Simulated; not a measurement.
# InH3+ (doublet): PBE, BLYP, r2SCAN, PBE0 over a scan of the angle H3–In1–H4, def2-SVP

Aim: run InH3+ (doublet) with these functionals over a scan of the angle H3–In1–H4, and hold them against the top wave-function level at the same points.

Computed with an electronic-structure code, Gaussian basis. Level: def2-SVP, all electrons in the functionals.

The runs, in order: PBE, BLYP, r2SCAN, PBE0, at 67.2°; 92.0°; 101.6°; 123.1°; 138.2°; 159.8°; 174.7°; 180.0°.

32 further runs of the same task are left out: 16 for a known fault of the program, 2 for a mislabelled method, 11 that didn't finish, 3 set aside as unsound or not needed.

## 1. The system

The geometry derives from a PBE0/def2-TZVP stationary point (not a proven minimum). One angle is set to the value named; bond lengths are kept. No spin-orbit coupling is included. Elements past krypton take def2 core potentials.

4 atoms, charge 1, spin multiplicity 2.

Atoms are counted from 1 here; the program's logs count them from 0.

Bond lengths: In1–H3 1.669 Å, In1–H4 1.668 Å. Angles: H3–In1–H4 174.7°.

Coordinates:

```xyz
4

In    0.00000   -0.01879    0.00055
H     0.00000    2.33305   -0.06843
H     0.00000   -0.14429   -1.66323
H     0.00000   -0.04834    1.66867
```

No dispersion term is added.

The geometry shown and the zero of energy belong to the point 174.7°. The yardstick, FCI, and other wave-function levels (R restricted, U unrestricted, valence and pair active spaces) come from earlier runs.

## 2. PBE, 67.2°

File in.yaml:

```yaml
crystal:
  periodic: [false, false, false]
  atoms:
    - {symbol: In, position_ang: [0.000000, 0.003647, -0.000094]}
    - {symbol: H, position_ang: [0.000000, 2.355486, -0.069082]}
    - {symbol: H, position_ang: [0.000000, -1.412092, -0.883046]}
    - {symbol: H, position_ang: [0.000000, -1.358833, 0.962794]}
basis:
  gaussian: {orbitals: def2-SVP}
total_charge: 1
magnetization: {spin_polarized: true, initial_magnetization: 1}
hamiltonian: {xc: {name: PBE}}
output: {orbitals: {seedname: orbitals}}
```

Run with:

```console
$ dft run in.yaml --threads 1 --pin off --events-out ev --progress --plain --max-ram 2393MiB
```

Log, shortened:

```text
Functional definition: PBE
  name "PBE"
  cite "Perdew, Burke & Ernzerhof, Phys. Rev. Lett. 77, 3865 (1996) doi:10.1103/PhysRevLett.77.3865"
  parent pbe
[...]
490 factors; their error is unknown
[...]
mean field -5209.80436143 eV, -191.4567789504 hartree, gradient 8.9e-5 eV, S^2 0.790806; 3 other end points of the search recorded, 0 dependent functions left out
reference -5209.80440243 eV, -191.4567804570 hartree; 12, 11 occupied and 29, 30 virtual orbitals, 490 factors
Total energy: -5209.80440243 eV, -191.4567804570 hartree
```

Run time: 1.5 s. Hardware: 1 thread of Arm Neoverse V2, shared host.

From the report: ⟨S²⟩ of the determinant 0.791 (pure doublet: 0.75).

## 3. PBE, 92.0°

File in.yaml:

```yaml
crystal:
  periodic: [false, false, false]
  atoms:
    - {symbol: In, position_ang: [0.000000, -0.000298, 0.000020]}
    - {symbol: H, position_ang: [0.000000, 2.351541, -0.068968]}
    - {symbol: H, position_ang: [0.000000, -1.193409, -1.166344]}
    - {symbol: H, position_ang: [0.000000, -1.124228, 1.233018]}
basis:
  gaussian: {orbitals: def2-SVP}
total_charge: 1
magnetization: {spin_polarized: true, initial_magnetization: 1}
hamiltonian: {xc: {name: PBE}}
output: {orbitals: {seedname: orbitals}}
```

Launched as before.

Log, shortened:

```text
Functional definition: PBE
  name "PBE"
  cite "Perdew, Burke & Ernzerhof, Phys. Rev. Lett. 77, 3865 (1996) doi:10.1103/PhysRevLett.77.3865"
  parent pbe
[...]
490 factors; their error is unknown
[...]
mean field -5209.76818541 eV, -191.4554495062 hartree, gradient 1.1e-5 eV, S^2 0.789100; 4 other end points of the search recorded, 0 dependent functions left out
reference -5209.76822721 eV, -191.4554510423 hartree; 12, 11 occupied and 29, 30 virtual orbitals, 490 factors
Total energy: -5209.76822721 eV, -191.4554510423 hartree
```

It took 3.2 s on 1 thread of Arm Neoverse V2, shared host.

From the report: ⟨S²⟩ of the determinant 0.789 (pure doublet: 0.75).

## 4. PBE, 101.6°

File in.yaml:

```yaml
crystal:
  periodic: [false, false, false]
  atoms:
    - {symbol: In, position_ang: [0.000000, -0.002084, 0.000072]}
    - {symbol: H, position_ang: [0.000000, 2.349755, -0.068916]}
    - {symbol: H, position_ang: [0.000000, -1.093413, -1.262039]}
    - {symbol: H, position_ang: [0.000000, -1.018899, 1.322793]}
basis:
  gaussian: {orbitals: def2-SVP}
total_charge: 1
magnetization: {spin_polarized: true, initial_magnetization: 1}
hamiltonian: {xc: {name: PBE}}
output: {orbitals: {seedname: orbitals}}
```

The command is unchanged.

Log, shortened:

```text
Functional definition: PBE
  name "PBE"
  cite "Perdew, Burke & Ernzerhof, Phys. Rev. Lett. 77, 3865 (1996) doi:10.1103/PhysRevLett.77.3865"
  parent pbe
[...]
490 factors; their error is unknown
[...]
mean field -5210.12846792 eV, -191.4686896442 hartree, gradient 2.3e-5 eV, S^2 0.752325; 3 other end points of the search recorded, 0 dependent functions left out
reference -5210.12850944 eV, -191.4686911699 hartree; 12, 11 occupied and 29, 30 virtual orbitals, 490 factors
Total energy: -5210.12850944 eV, -191.4686911699 hartree
```

It took 2.1 s on 1 thread of Arm Neoverse V2, shared host.

From the report: ⟨S²⟩ of the determinant 0.752 (pure doublet: 0.75).

## 5. PBE, 123.1°

File in.yaml:

```yaml
crystal:
  periodic: [false, false, false]
  atoms:
    - {symbol: In, position_ang: [0.000000, -0.006525, 0.000200]}
    - {symbol: H, position_ang: [0.000000, 2.345314, -0.068788]}
    - {symbol: H, position_ang: [0.000000, -0.843287, -1.443321]}
    - {symbol: H, position_ang: [0.000000, -0.758775, 1.489368]}
basis:
  gaussian: {orbitals: def2-SVP}
total_charge: 1
magnetization: {spin_polarized: true, initial_magnetization: 1}
hamiltonian: {xc: {name: PBE}}
output: {orbitals: {seedname: orbitals}}
```

The command is unchanged.

Log, shortened:

```text
Functional definition: PBE
  name "PBE"
  cite "Perdew, Burke & Ernzerhof, Phys. Rev. Lett. 77, 3865 (1996) doi:10.1103/PhysRevLett.77.3865"
  parent pbe
[...]
490 factors; their error is unknown
[...]
mean field -5210.84209228 eV, -191.4949148555 hartree, gradient 7.5e-6 eV, S^2 0.751798; 1 other end points of the search recorded, 0 dependent functions left out
reference -5210.84213447 eV, -191.4949164062 hartree; 12, 11 occupied and 29, 30 virtual orbitals, 490 factors
Total energy: -5210.84213447 eV, -191.4949164062 hartree
```

Wall time 1.4 s (1 thread of Arm Neoverse V2, shared host).

From the report: ⟨S²⟩ of the determinant 0.752 (pure doublet: 0.75).

## 6. PBE, 138.2°

File in.yaml:

```yaml
crystal:
  periodic: [false, false, false]
  atoms:
    - {symbol: In, position_ang: [0.000000, -0.009938, 0.000298]}
    - {symbol: H, position_ang: [0.000000, 2.341901, -0.068690]}
    - {symbol: H, position_ang: [0.000000, -0.649780, -1.540651]}
    - {symbol: H, position_ang: [0.000000, -0.560003, 1.575396]}
basis:
  gaussian: {orbitals: def2-SVP}
total_charge: 1
magnetization: {spin_polarized: true, initial_magnetization: 1}
hamiltonian: {xc: {name: PBE}}
output: {orbitals: {seedname: orbitals}}
```

Launched as before.

Log, shortened:

```text
Functional definition: PBE
  name "PBE"
  cite "Perdew, Burke & Ernzerhof, Phys. Rev. Lett. 77, 3865 (1996) doi:10.1103/PhysRevLett.77.3865"
  parent pbe
[...]
490 factors; their error is unknown
[...]
mean field -5211.20076262 eV, -191.5080957476 hartree, gradient 3.6e-5 eV, S^2 0.751503; 0 other end points of the search recorded, 0 dependent functions left out
reference -5211.20080503 eV, -191.5080973060 hartree; 12, 11 occupied and 29, 30 virtual orbitals, 490 factors
Total energy: -5211.20080503 eV, -191.5080973060 hartree
```

Run time: 0.81 s. Hardware: 1 thread of Arm Neoverse V2, shared host.

From the report: ⟨S²⟩ of the determinant 0.752 (pure doublet: 0.75).

## 7. PBE, 159.8°

File in.yaml:

```yaml
crystal:
  periodic: [false, false, false]
  atoms:
    - {symbol: In, position_ang: [0.000000, -0.015113, 0.000447]}
    - {symbol: H, position_ang: [0.000000, 2.336726, -0.068541]}
    - {symbol: H, position_ang: [0.000000, -0.354876, -1.633102]}
    - {symbol: H, position_ang: [0.000000, -0.260291, 1.650717]}
basis:
  gaussian: {orbitals: def2-SVP}
total_charge: 1
magnetization: {spin_polarized: true, initial_magnetization: 1}
hamiltonian: {xc: {name: PBE}}
output: {orbitals: {seedname: orbitals}}
```

Same command.

Log, shortened:

```text
Functional definition: PBE
  name "PBE"
  cite "Perdew, Burke & Ernzerhof, Phys. Rev. Lett. 77, 3865 (1996) doi:10.1103/PhysRevLett.77.3865"
  parent pbe
[...]
490 factors; their error is unknown
[...]
mean field -5211.51540992 eV, -191.5196588225 hartree, gradient 3.7e-5 eV, S^2 0.751195; 0 other end points of the search recorded, 0 dependent functions left out
reference -5211.51545206 eV, -191.5196603713 hartree; 12, 11 occupied and 29, 30 virtual orbitals, 490 factors
Total energy: -5211.51545206 eV, -191.5196603713 hartree
```

It took 0.94 s on 1 thread of Arm Neoverse V2, shared host.

From the report: ⟨S²⟩ of the determinant 0.751 (pure doublet: 0.75).

## 8. PBE, 174.7°

File in.yaml:

```yaml
crystal:
  periodic: [false, false, false]
  atoms:
    - {symbol: In, position_ang: [0.000000, -0.018790, 0.000553]}
    - {symbol: H, position_ang: [0.000000, 2.333049, -0.068435]}
    - {symbol: H, position_ang: [0.000000, -0.144290, -1.663229]}
    - {symbol: H, position_ang: [0.000000, -0.048336, 1.668675]}
basis:
  gaussian: {orbitals: def2-SVP}
total_charge: 1
magnetization: {spin_polarized: true, initial_magnetization: 1}
hamiltonian: {xc: {name: PBE}}
output: {orbitals: {seedname: orbitals}}
```

Same command.

Log, shortened:

```text
Functional definition: PBE
  name "PBE"
  cite "Perdew, Burke & Ernzerhof, Phys. Rev. Lett. 77, 3865 (1996) doi:10.1103/PhysRevLett.77.3865"
  parent pbe
[...]
490 factors; their error is unknown
[...]
mean field -5211.58085491 eV, -191.5220638816 hartree, gradient 7.2e-6 eV, S^2 0.751086; 0 other end points of the search recorded, 0 dependent functions left out
reference -5211.58089697 eV, -191.5220654272 hartree; 12, 11 occupied and 29, 30 virtual orbitals, 490 factors
Total energy: -5211.58089697 eV, -191.5220654272 hartree
```

Wall time 0.87 s (1 thread of Arm Neoverse V2, shared host).

From the report: ⟨S²⟩ of the determinant 0.751 (pure doublet: 0.75).

## 9. PBE, 180.0°

File in.yaml:

```yaml
crystal:
  periodic: [false, false, false]
  atoms:
    - {symbol: In, position_ang: [0.000000, -0.020116, 0.000591]}
    - {symbol: H, position_ang: [0.000000, 2.331723, -0.068397]}
    - {symbol: H, position_ang: [0.000000, -0.068144, -1.667226]}
    - {symbol: H, position_ang: [0.000000, 0.027908, 1.668283]}
basis:
  gaussian: {orbitals: def2-SVP}
total_charge: 1
magnetization: {spin_polarized: true, initial_magnetization: 1}
hamiltonian: {xc: {name: PBE}}
output: {orbitals: {seedname: orbitals}}
```

The command is unchanged.

Log, shortened:

```text
Functional definition: PBE
  name "PBE"
  cite "Perdew, Burke & Ernzerhof, Phys. Rev. Lett. 77, 3865 (1996) doi:10.1103/PhysRevLett.77.3865"
  parent pbe
[...]
490 factors; their error is unknown
[...]
mean field -5211.57204459 eV, -191.5217401083 hartree, gradient 2.9e-5 eV, S^2 0.751078; 0 other end points of the search recorded, 0 dependent functions left out
reference -5211.57208683 eV, -191.5217416604 hartree; 12, 11 occupied and 29, 30 virtual orbitals, 490 factors
Total energy: -5211.57208683 eV, -191.5217416604 hartree
```

Run time: 0.87 s. Hardware: 1 thread of Arm Neoverse V2, shared host.

From the report: ⟨S²⟩ of the determinant 0.751 (pure doublet: 0.75).

From 174.7°: +0.2 kcal/mol.

## 10. BLYP, 67.2°

File in.yaml:

```yaml
crystal:
  periodic: [false, false, false]
  atoms:
    - {symbol: In, position_ang: [0.000000, 0.003647, -0.000094]}
    - {symbol: H, position_ang: [0.000000, 2.355486, -0.069082]}
    - {symbol: H, position_ang: [0.000000, -1.412092, -0.883046]}
    - {symbol: H, position_ang: [0.000000, -1.358833, 0.962794]}
basis:
  gaussian: {orbitals: def2-SVP}
total_charge: 1
magnetization: {spin_polarized: true, initial_magnetization: 1}
hamiltonian: {xc: {name: BLYP}}
```

Same command.

Log, shortened:

```text
Functional definition: BLYP
  name "BLYP"
  cite "Becke, Phys. Rev. A 38, 3098 (1988) doi:10.1103/PhysRevA.38.3098"
  cite "Lee, Yang & Parr, Phys. Rev. B 37, 785 (1988) doi:10.1103/PhysRevB.37.785"
[...]
490 factors; their error is unknown
[...]
mean field -5208.69797118 eV, -191.4161198586 hartree, gradient 1.1e-5 eV, S^2 0.799073; 3 other end points of the search recorded, 0 dependent functions left out
reference -5208.69826965 eV, -191.4161308272 hartree; 12, 11 occupied and 29, 30 virtual orbitals, 490 factors
Total energy: -5208.69826965 eV, -191.4161308272 hartree
```

Wall time 1.6 s (1 thread of Arm Neoverse V2, shared host).

From the report: ⟨S²⟩ of the determinant 0.799 (pure doublet: 0.75).

## 11. BLYP, 92.0°

File in.yaml:

```yaml
crystal:
  periodic: [false, false, false]
  atoms:
    - {symbol: In, position_ang: [0.000000, -0.000298, 0.000020]}
    - {symbol: H, position_ang: [0.000000, 2.351541, -0.068968]}
    - {symbol: H, position_ang: [0.000000, -1.193409, -1.166344]}
    - {symbol: H, position_ang: [0.000000, -1.124228, 1.233018]}
basis:
  gaussian: {orbitals: def2-SVP}
total_charge: 1
magnetization: {spin_polarized: true, initial_magnetization: 1}
hamiltonian: {xc: {name: BLYP}}
```

Same command.

Log, shortened:

```text
Functional definition: BLYP
  name "BLYP"
  cite "Becke, Phys. Rev. A 38, 3098 (1988) doi:10.1103/PhysRevA.38.3098"
  cite "Lee, Yang & Parr, Phys. Rev. B 37, 785 (1988) doi:10.1103/PhysRevB.37.785"
[...]
490 factors; their error is unknown
[...]
mean field -5208.69245702 eV, -191.4159172171 hartree, gradient 1.8e-5 eV, S^2 0.804693; 4 other end points of the search recorded, 0 dependent functions left out
reference -5208.69275844 eV, -191.4159282940 hartree; 12, 11 occupied and 29, 30 virtual orbitals, 490 factors
Total energy: -5208.69275844 eV, -191.4159282940 hartree
```

It took 2.2 s on 1 thread of Arm Neoverse V2, shared host.

From the report: ⟨S²⟩ of the determinant 0.805 (pure doublet: 0.75).

## 12. BLYP, 101.6°

File in.yaml:

```yaml
crystal:
  periodic: [false, false, false]
  atoms:
    - {symbol: In, position_ang: [0.000000, -0.002084, 0.000072]}
    - {symbol: H, position_ang: [0.000000, 2.349755, -0.068916]}
    - {symbol: H, position_ang: [0.000000, -1.093413, -1.262039]}
    - {symbol: H, position_ang: [0.000000, -1.018899, 1.322793]}
basis:
  gaussian: {orbitals: def2-SVP}
total_charge: 1
magnetization: {spin_polarized: true, initial_magnetization: 1}
hamiltonian: {xc: {name: BLYP}}
```

Launched as before.

Log, shortened:

```text
Functional definition: BLYP
  name "BLYP"
  cite "Becke, Phys. Rev. A 38, 3098 (1988) doi:10.1103/PhysRevA.38.3098"
  cite "Lee, Yang & Parr, Phys. Rev. B 37, 785 (1988) doi:10.1103/PhysRevB.37.785"
[...]
490 factors; their error is unknown
[...]
mean field -5208.98018013 eV, -191.4264908463 hartree, gradient 9.7e-6 eV, S^2 0.752943; 3 other end points of the search recorded, 0 dependent functions left out
reference -5208.98047711 eV, -191.4265017601 hartree; 12, 11 occupied and 29, 30 virtual orbitals, 490 factors
Total energy: -5208.98047711 eV, -191.4265017601 hartree
```

It took 2.8 s on 1 thread of Arm Neoverse V2, shared host.

From the report: ⟨S²⟩ of the determinant 0.753 (pure doublet: 0.75).

## 13. BLYP, 123.1°

File in.yaml:

```yaml
crystal:
  periodic: [false, false, false]
  atoms:
    - {symbol: In, position_ang: [0.000000, -0.006525, 0.000200]}
    - {symbol: H, position_ang: [0.000000, 2.345314, -0.068788]}
    - {symbol: H, position_ang: [0.000000, -0.843287, -1.443321]}
    - {symbol: H, position_ang: [0.000000, -0.758775, 1.489368]}
basis:
  gaussian: {orbitals: def2-SVP}
total_charge: 1
magnetization: {spin_polarized: true, initial_magnetization: 1}
hamiltonian: {xc: {name: BLYP}}
```

Launched as before.

Log, shortened:

```text
Functional definition: BLYP
  name "BLYP"
  cite "Becke, Phys. Rev. A 38, 3098 (1988) doi:10.1103/PhysRevA.38.3098"
  cite "Lee, Yang & Parr, Phys. Rev. B 37, 785 (1988) doi:10.1103/PhysRevB.37.785"
[...]
490 factors; their error is unknown
[...]
mean field -5209.68727616 eV, -191.4524761460 hartree, gradient 1.9e-5 eV, S^2 0.752210; 3 other end points of the search recorded, 0 dependent functions left out
reference -5209.68757656 eV, -191.4524871856 hartree; 12, 11 occupied and 29, 30 virtual orbitals, 490 factors
Total energy: -5209.68757656 eV, -191.4524871856 hartree
```

It took 1.6 s on 1 thread of Arm Neoverse V2, shared host.

From the report: ⟨S²⟩ of the determinant 0.752 (pure doublet: 0.75).

## 14. BLYP, 138.2°

File in.yaml:

```yaml
crystal:
  periodic: [false, false, false]
  atoms:
    - {symbol: In, position_ang: [0.000000, -0.009938, 0.000298]}
    - {symbol: H, position_ang: [0.000000, 2.341901, -0.068690]}
    - {symbol: H, position_ang: [0.000000, -0.649780, -1.540651]}
    - {symbol: H, position_ang: [0.000000, -0.560003, 1.575396]}
basis:
  gaussian: {orbitals: def2-SVP}
total_charge: 1
magnetization: {spin_polarized: true, initial_magnetization: 1}
hamiltonian: {xc: {name: BLYP}}
```

The command is unchanged.

Log, shortened:

```text
Functional definition: BLYP
  name "BLYP"
  cite "Becke, Phys. Rev. A 38, 3098 (1988) doi:10.1103/PhysRevA.38.3098"
  cite "Lee, Yang & Parr, Phys. Rev. B 37, 785 (1988) doi:10.1103/PhysRevB.37.785"
[...]
490 factors; their error is unknown
[...]
mean field -5210.04244239 eV, -191.4655282641 hartree, gradient 1.4e-5 eV, S^2 0.751813; 0 other end points of the search recorded, 0 dependent functions left out
reference -5210.04274340 eV, -191.4655393263 hartree; 12, 11 occupied and 29, 30 virtual orbitals, 490 factors
Total energy: -5210.04274340 eV, -191.4655393263 hartree
```

Wall time 0.87 s (1 thread of Arm Neoverse V2, shared host).

From the report: ⟨S²⟩ of the determinant 0.752 (pure doublet: 0.75).

## 15. BLYP, 159.8°

File in.yaml:

```yaml
crystal:
  periodic: [false, false, false]
  atoms:
    - {symbol: In, position_ang: [0.000000, -0.015113, 0.000447]}
    - {symbol: H, position_ang: [0.000000, 2.336726, -0.068541]}
    - {symbol: H, position_ang: [0.000000, -0.354876, -1.633102]}
    - {symbol: H, position_ang: [0.000000, -0.260291, 1.650717]}
basis:
  gaussian: {orbitals: def2-SVP}
total_charge: 1
magnetization: {spin_polarized: true, initial_magnetization: 1}
hamiltonian: {xc: {name: BLYP}}
```

Launched as before.

Log, shortened:

```text
Functional definition: BLYP
  name "BLYP"
  cite "Becke, Phys. Rev. A 38, 3098 (1988) doi:10.1103/PhysRevA.38.3098"
  cite "Lee, Yang & Parr, Phys. Rev. B 37, 785 (1988) doi:10.1103/PhysRevB.37.785"
[...]
490 factors; their error is unknown
[...]
mean field -5210.35238457 eV, -191.4769184292 hartree, gradient 4.5e-5 eV, S^2 0.751392; 0 other end points of the search recorded, 0 dependent functions left out
reference -5210.35268588 eV, -191.4769295022 hartree; 12, 11 occupied and 29, 30 virtual orbitals, 490 factors
Total energy: -5210.35268588 eV, -191.4769295022 hartree
```

Wall time 0.84 s (1 thread of Arm Neoverse V2, shared host).

From the report: ⟨S²⟩ of the determinant 0.751 (pure doublet: 0.75).

## 16. BLYP, 174.7°

File in.yaml:

```yaml
crystal:
  periodic: [false, false, false]
  atoms:
    - {symbol: In, position_ang: [0.000000, -0.018790, 0.000553]}
    - {symbol: H, position_ang: [0.000000, 2.333049, -0.068435]}
    - {symbol: H, position_ang: [0.000000, -0.144290, -1.663229]}
    - {symbol: H, position_ang: [0.000000, -0.048336, 1.668675]}
basis:
  gaussian: {orbitals: def2-SVP}
total_charge: 1
magnetization: {spin_polarized: true, initial_magnetization: 1}
hamiltonian: {xc: {name: BLYP}}
```

The command is unchanged.

Log, shortened:

```text
Functional definition: BLYP
  name "BLYP"
  cite "Becke, Phys. Rev. A 38, 3098 (1988) doi:10.1103/PhysRevA.38.3098"
  cite "Lee, Yang & Parr, Phys. Rev. B 37, 785 (1988) doi:10.1103/PhysRevB.37.785"
[...]
490 factors; their error is unknown
[...]
mean field -5210.41443100 eV, -191.4791985934 hartree, gradient 9.7e-6 eV, S^2 0.751218; 0 other end points of the search recorded, 0 dependent functions left out
reference -5210.41473149 eV, -191.4792096364 hartree; 12, 11 occupied and 29, 30 virtual orbitals, 490 factors
Total energy: -5210.41473149 eV, -191.4792096364 hartree
```

Wall time 0.87 s (1 thread of Arm Neoverse V2, shared host).

From the report: ⟨S²⟩ of the determinant 0.751 (pure doublet: 0.75).

## 17. BLYP, 180.0°

File in.yaml:

```yaml
crystal:
  periodic: [false, false, false]
  atoms:
    - {symbol: In, position_ang: [0.000000, -0.020116, 0.000591]}
    - {symbol: H, position_ang: [0.000000, 2.331723, -0.068397]}
    - {symbol: H, position_ang: [0.000000, -0.068144, -1.667226]}
    - {symbol: H, position_ang: [0.000000, 0.027908, 1.668283]}
basis:
  gaussian: {orbitals: def2-SVP}
total_charge: 1
magnetization: {spin_polarized: true, initial_magnetization: 1}
hamiltonian: {xc: {name: BLYP}}
```

The command is unchanged.

Log, shortened:

```text
Functional definition: BLYP
  name "BLYP"
  cite "Becke, Phys. Rev. A 38, 3098 (1988) doi:10.1103/PhysRevA.38.3098"
  cite "Lee, Yang & Parr, Phys. Rev. B 37, 785 (1988) doi:10.1103/PhysRevB.37.785"
[...]
490 factors; their error is unknown
[...]
mean field -5210.40443239 eV, -191.4788311513 hartree, gradient 1.2e-5 eV, S^2 0.751186; 0 other end points of the search recorded, 0 dependent functions left out
reference -5210.40473320 eV, -191.4788422059 hartree; 12, 11 occupied and 29, 30 virtual orbitals, 490 factors
Total energy: -5210.40473320 eV, -191.4788422059 hartree
```

Wall time 0.84 s (1 thread of Arm Neoverse V2, shared host).

From the report: ⟨S²⟩ of the determinant 0.751 (pure doublet: 0.75).

From 174.7°: +0.2 kcal/mol.

[end of part 1 of 3]
